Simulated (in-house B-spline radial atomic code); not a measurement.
**Po⁷⁺: binding energies from hole states**

How tightly is each shell of Po⁷⁺ bound, and how much do the other electrons relax when one leaves?

The numbers are computed with in-house B-spline radial atomic code version 1 (Dirac-Hartree-Fock, average of configuration, Fermi nucleus, basis-set limit), except any that are marked as measured or tabulated.

## (1) The system

* element: polonium (Z = 84)
* charge: +7
* electrons: 77
* configuration: [Xe] 4f14 5d9
* Hamiltonian: Dirac-Coulomb
* nucleus: Fermi, rms radius 5.563 fm

The outer shells:

[Xe] 4f14 5d9
```
[Xe] core
4f [↑↓][↑↓][↑↓][↑↓][↑↓][↑↓][↑↓]
5d [↑↓][↑↓][↑↓][↑↓][↑ ]
```

The boxes draw the filling by Hund's rule, which heavy ions in jj coupling don't follow; these runs average over all states of the configuration.

Input settings:

```ini
Z = 84
electrons = 77.0
configuration = [Xe] 4f14 5d9
hamiltonian = dirac
method = hf
spin_polarised = False
nucleus = fermi
rms_radius = 5.5628
mass_number = 209
atomic_mass = 208.982430361
speed_of_light = 137.035999084
```

From the earlier run of the reference: total energy -22219.140030 hartree. Levels, eight at most:

```csv
orbital,occupation,energy (eV),<r> (bohr)
4d5/2,6,-586.27,0.4177
4f5/2,6,-295.43,0.4239
4f7/2,8,-289.26,0.4297
5s1/2,2,-285.90,0.8149
5p1/2,2,-235.26,0.8600
5p3/2,4,-206.77,0.9358
5d3/2,3.6,-131.73,1.088
5d5/2,5.4,-127.81,1.119
```

## (2) The 4f5/2 hole

In configurations, a minus sign after the shell means j = l − 1/2 and a plus sign j = l + 1/2; the count of electrons follows.

Input settings:

```ini
Z = 84
electrons = 76.0
configuration = 1s2 2s2 2p6 3s2 3p6 3d10 4s2 4p6 4d10 4f-5 4f+8 5s2 5p6 5d9
hamiltonian = dirac
method = hf
spin_polarised = False
nucleus = fermi
rms_radius = 5.5628
mass_number = 209
atomic_mass = 208.982430361
speed_of_light = 137.035999084
```

## (3) The 4f7/2 hole

The settings differ from step 2 so:

```diff
@@ -2,3 +2,3 @@
 electrons = 76.0
-configuration = 1s2 2s2 2p6 3s2 3p6 3d10 4s2 4p6 4d10 4f-5 4f+8 5s2 5p6 5d9
+configuration = 1s2 2s2 2p6 3s2 3p6 3d10 4s2 4p6 4d10 4f-6 4f+7 5s2 5p6 5d9
 hamiltonian = dirac
```

## (4) The 5s hole

The settings differ from step 3 so:

```diff
@@ -2,3 +2,3 @@
 electrons = 76.0
-configuration = 1s2 2s2 2p6 3s2 3p6 3d10 4s2 4p6 4d10 4f-6 4f+7 5s2 5p6 5d9
+configuration = 1s2 2s2 2p6 3s2 3p6 3d10 4s2 4p6 4d10 4f14 5s1 5p6 5d9
 hamiltonian = dirac
```

## (5) The 5p1/2 hole

The settings differ from step 4 so:

```diff
@@ -2,3 +2,3 @@
 electrons = 76.0
-configuration = 1s2 2s2 2p6 3s2 3p6 3d10 4s2 4p6 4d10 4f14 5s1 5p6 5d9
+configuration = 1s2 2s2 2p6 3s2 3p6 3d10 4s2 4p6 4d10 4f14 5s2 5p-1 5p+4 5d9
 hamiltonian = dirac
```

## (6) The 5p3/2 hole

The settings differ from step 5 so:

```diff
@@ -2,3 +2,3 @@
 electrons = 76.0
-configuration = 1s2 2s2 2p6 3s2 3p6 3d10 4s2 4p6 4d10 4f14 5s2 5p-1 5p+4 5d9
+configuration = 1s2 2s2 2p6 3s2 3p6 3d10 4s2 4p6 4d10 4f14 5s2 5p-2 5p+3 5d9
 hamiltonian = dirac
```

## (7) The 5d hole

The settings differ from step 6 so:

```diff
@@ -2,3 +2,3 @@
 electrons = 76.0
-configuration = 1s2 2s2 2p6 3s2 3p6 3d10 4s2 4p6 4d10 4f14 5s2 5p-2 5p+3 5d9
+configuration = 1s2 2s2 2p6 3s2 3p6 3d10 4s2 4p6 4d10 4f14 5s2 5p6 5d8
 hamiltonian = dirac
```

Q: What does each hole state cost in eV, and how does that compare with the orbital energies or single holes?

**Answer**, as computed:

| hole | ΔSCF (eV) | with Breit, QED, recoil (eV) | −ε of the parent (eV) | −ε less ΔSCF (eV) |
| --- | --- | --- | --- | --- |
| 4f5/2 | 285.57 | 285.78 | 295.43 | 9.86 |
| 4f7/2 | 279.63 | 280.01 | 289.26 | 9.64 |
| 5s | 283.56 | 282.87 | 285.90 | 2.33 |
| 5p1/2 | 233.16 | 232.62 | 235.26 | 2.10 |
| 5p3/2 | 205.10 | 204.87 | 206.77 | 1.67 |
| 5d | 128.25 | 128.23 | - | - |

**Reading.** Every ΔSCF value lies below −ε, since the other electrons relax into the hole: by 9.9 eV for 4f5/2 and 1.67 eV for 5p3/2. The spin-orbit splitting of the 4f hole is 5.77 eV with those corrections. A dash stands where an open shell is averaged over j, so that no single parent level belongs to the hole. Values are for the free ion, measured from the vacuum level.

Time and hardware: 7 timed runs behind this needed 1.1 to 1.3 s of wall time each (median 1.1 s), on one thread (processor not recorded).
